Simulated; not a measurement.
# C₂H₇ClSSi: a spread of methods and bases, part 2 of 2

Gaussian basis; the settings change from run to run.

## 9. revPBE0/6-31G*

This run has coordinates scaled by 1.12, density fitting with def2-universal-jkfit, high accuracy.

Contents of in.yaml:

```yaml
crystal:
  periodic: [false, false, false]
  atoms:
    - {symbol: C, position_ang: [-0.846306, 2.514055, -0.319098]}
    - {symbol: S, position_ang: [0.555400, 1.185649, -0.957371]}
    - {symbol: Si, position_ang: [-0.085213, -0.708200, 0.310869]}
    - {symbol: C, position_ang: [1.168242, -2.288419, -0.179529]}
    - {symbol: Cl, position_ang: [0.067061, -0.270127, 2.580955]}
    - {symbol: H, position_ang: [-1.973109, 2.109491, -0.556780]}
    - {symbol: H, position_ang: [-0.721359, 2.729760, 0.875100]}
    - {symbol: H, position_ang: [-0.656427, 3.549206, -0.936188]}
    - {symbol: H, position_ang: [-1.692663, -1.044287, 0.055507]}
    - {symbol: H, position_ang: [0.872871, -3.278352, 0.475259]}
    - {symbol: H, position_ang: [2.332782, -2.000872, 0.057516]}
    - {symbol: H, position_ang: [1.064852, -2.559954, -1.368161]}
basis:
  gaussian: {orbitals: "6-31G*", fitting: {mean_field: def2-universal-jkfit}}
hamiltonian: {xc: {name: revPBE0}}
accuracy: high
```

The run is started by

```
> dft run in.yaml --threads 4 --pin off --events-out ev --progress --plain --max-ram 10444MiB
```

Log:

```text
Functional definition: revPBE0
  name "revPBE0"
  cite "Zhang & Yang, Phys. Rev. Lett. 80, 890 (1998) doi:10.1103/PhysRevLett.80.890"
  cite "Adamo & Barone, J. Chem. Phys. 110, 6158 (1999) doi:10.1063/1.478522"
  cite "Perdew, Burke & Ernzerhof, Phys. Rev. Lett. 77, 3865 (1996) doi:10.1103/PhysRevLett.77.3865"
  parameter a = 0.25
  parameter kappa = 1.245
  parameter beta = 0.06672455060314922
  exchange = (1 - a)*pbe_x(kappa = kappa, mu = beta*pi^2/3) + a*exact_x
  correlation = pbe_c(beta = beta)
660 factors; integrals over basis functions are off by at most 9.4e-2 eV
mean field evaluation 1: about -33412.8523 eV, gradient 3.5e1 eV
mean field evaluation 2: about -33410.8225 eV, gradient 4.3e1 eV
mean field evaluation 4: about -33416.0894 eV, gradient 1.1e0 eV
mean field evaluation 8: about -33416.0944 eV, gradient 1.3e-2 eV
mean field evaluation 16: about -33416.0944 eV, gradient 3.3e-6 eV
mean field -33416.09437227 eV, -1228.0188179388 hartree, gradient 8.7e-8 eV, S^2 0.000000; 0 other end points of the search recorded, 0 dependent functions left out
reference -33416.09437540 eV, -1228.0188180536 hartree; 33, 33 occupied and 68, 68 virtual orbitals, 660 factors
Total energy: -33416.09437540 eV, -1228.0188180536 hartree
```

It took 2.2 s on 4 threads of Arm Neoverse V1, shared host.

## 10. wB97X/aug-cc-pVDZ

Set apart from the defaults: multiplicity 3, restricted open-shell orbitals, atoms shaken by 0.08 Å, a grid of angular degree 11.

Contents of in.yaml:

```yaml
crystal:
  periodic: [false, false, false]
  atoms:
    - {symbol: C, position_ang: [-0.838833, 2.237802, -0.297153]}
    - {symbol: S, position_ang: [0.601242, 1.066773, -0.883556]}
    - {symbol: Si, position_ang: [0.028365, -0.588134, 0.313206]}
    - {symbol: C, position_ang: [1.025609, -2.002994, -0.179088]}
    - {symbol: Cl, position_ang: [0.075883, -0.235327, 2.127654]}
    - {symbol: H, position_ang: [-1.705225, 1.823963, -0.486210]}
    - {symbol: H, position_ang: [-0.541588, 2.396917, 0.858907]}
    - {symbol: H, position_ang: [-0.631778, 3.290765, -0.960317]}
    - {symbol: H, position_ang: [-1.470595, -0.978805, 0.091364]}
    - {symbol: H, position_ang: [0.788973, -3.026528, 0.348322]}
    - {symbol: H, position_ang: [1.942504, -1.763085, -0.030686]}
    - {symbol: H, position_ang: [0.983325, -2.245000, -1.135704]}
basis:
  gaussian: {orbitals: aug-cc-pVDZ, final_grid: {core_spheres: 5, valence_spheres: 4, degree: 11}}
magnetization: {spin_polarized: false, initial_magnetization: 2}
hamiltonian: {xc: {name: wB97X}}
output: {forces: true}
```

Launched as before.

Log:

```text
Functional definition: wB97X
  name "wB97X"
  cite "Chai & Head-Gordon, J. Chem. Phys. 128, 084106 (2008) doi:10.1063/1.2834918"
  cite "Becke, J. Chem. Phys. 107, 8554 (1997) doi:10.1063/1.475007"
  parameter omega = 0.3/bohr
  parameter cx = 0.157706
  parameter cx1 = 0.726479
  parameter cx2 = 1.04760
  parameter cx3 = -5.70635
  parameter cx4 = 13.2794
  parameter css1 = -4.33879
  parameter css2 = 18.2308
  parameter css3 = -31.7430
  parameter css4 = 17.2901
  parameter cos1 = 2.37031
  parameter cos2 = -11.3995
  parameter cos3 = 6.58405
  parameter cos4 = -3.78132
  # The coefficients of nought are those of the uniform gas.
  exchange = spin_sum(e_x_unif_sr(omega)*poly(b97_u_x, 1 - cx, cx1, cx2, cx3, cx4)) + cx*exact_x_sr(omega)
      + exact_x_lr(omega)
  correlation = spin_sum(e_c_pw_same_spin*poly(b97_u_same, 1, css1, css2, css3, css4))
      + integral(e_c_pw_opposite_spin*poly(b97_u_opposite, 1, cos1, cos2, cos3, cos4))
1887 factors; integrals over basis functions are off by at most 9.5e-4 eV
773 factors; integrals over basis functions are off by at most 1.2e-5 eV
mean field evaluation 1: about -33411.3652 eV, gradient 5.1e1 eV
mean field evaluation 2: about -33411.3851 eV, gradient 5.1e1 eV
mean field evaluation 4: about -33418.1120 eV, gradient 6.5e0 eV
mean field evaluation 8: about -33418.2609 eV, gradient 5.6e-1 eV
mean field evaluation 16: about -33418.2635 eV, gradient 2.7e-3 eV
mean field evaluation 32: about -33418.1298 eV, gradient 2.0e0 eV
mean field -33418.26349039 eV, -1228.0985315591 hartree, gradient 2.9e-5 eV, S^2 2.000000; 4 other end points of the search recorded, 0 dependent functions left out
the calculation of the forces begins
reference -33418.26343946 eV, -1228.0985296876 hartree; 34, 32 occupied and 156, 158 virtual orbitals, 1887 factors
Total energy: -33418.26343946 eV, -1228.0985296876 hartree
Atom 0 at    -0.838833     2.237802    -0.297153 Å, force     4.692413     7.581189     2.015231 eV/Å
Atom 1 at     0.601242     1.066773    -0.883556 Å, force     2.586299    -1.351963    -1.301171 eV/Å
Atom 2 at     0.028365    -0.588134     0.313206 Å, force    -2.800362    -2.243380    -6.052701 eV/Å
Atom 3 at     1.025609    -2.002994    -0.179088 Å, force    -5.437782    -3.482064     4.035163 eV/Å
Atom 4 at     0.075883    -0.235327     2.127654 Å, force     0.690400     1.532664     6.955002 eV/Å
Atom 5 at    -1.705225     1.823963    -0.486210 Å, force    -5.356372    -2.306460    -0.767203 eV/Å
Atom 6 at    -0.541588     2.396917     0.858907 Å, force    -1.020383    -0.141803    -2.467047 eV/Å
Atom 7 at    -0.631778     3.290765    -0.960317 Å, force    -0.860445    -2.757758     2.092303 eV/Å
Atom 8 at    -1.470595    -0.978805     0.091364 Å, force     0.793588     0.529523    -0.276789 eV/Å
Atom 9 at     0.788973    -3.026528     0.348322 Å, force     0.291325     2.016871    -0.560534 eV/Å
Atom 10 at     1.942504    -1.763085    -0.030686 Å, force     7.042836     1.482483     1.465849 eV/Å
Atom 11 at     0.983325    -2.245000    -1.135704 Å, force    -0.621516    -0.859302    -5.138102 eV/Å
Dipole moment:     0.114107    -0.313079    -0.004764 e Å
```

Wall time 13 s (4 threads of Arm Neoverse V1, shared host); peak memory 1.1 GiB.

Largest force 9.141 eV/Å, dipole 1.60 D.

## 11. All runs side by side

```
             level  charge  multiplicity               geometry  functions  energy (eV)   time
  r2SCAN50/pcseg-2       0             1                relaxed        260   -33424.231    6 s
B3LYP/ANO-RCC-VTZP       1             2                relaxed        260   -33507.141   29 s
      PBE0/cc-pVTZ       0             3                relaxed        260   -33409.471   15 s
  revPBE/def2-SVPD       0             1  relaxed, point charge        174   -33409.106   10 s
      SPW92/STO-3G       1             2                 shaken         44   -32912.815  1.9 s
 B3LYP/aug-cc-pVTZ       1             2   shaken, point charge        403   -33418.841   43 s
   PBE/aug-cc-pVDZ       0             1                relaxed        190   -33410.011    9 s
    revPBE0/6-31G*       0             1                 scaled        101   -33416.094  2.2 s
 wB97X/aug-cc-pVDZ       0             3                 shaken        190   -33418.263   13 s
```

## 12. Results

What follows sums up all 2 parts.

| quantity | value |
| --- | --- |
| runs | 9 |
| quickest | SPW92/STO-3G, 1.9 s |
| slowest | B3LYP/aug-cc-pVTZ, 43 s |
| spread of total energies, same state and geometry | 14.2 eV |

B3LYP/aug-cc-pVTZ took 23 times as long as SPW92/STO-3G. The jobs differ in tasks and options as well as level. The totals spread over 14 eV; they can't be compared across methods or bases. At the PBE0-D4/def2-TZVP geometry and in the same state, the sound runs without point charges leave forces up to 0.88 eV/Å (PBE/aug-cc-pVDZ).
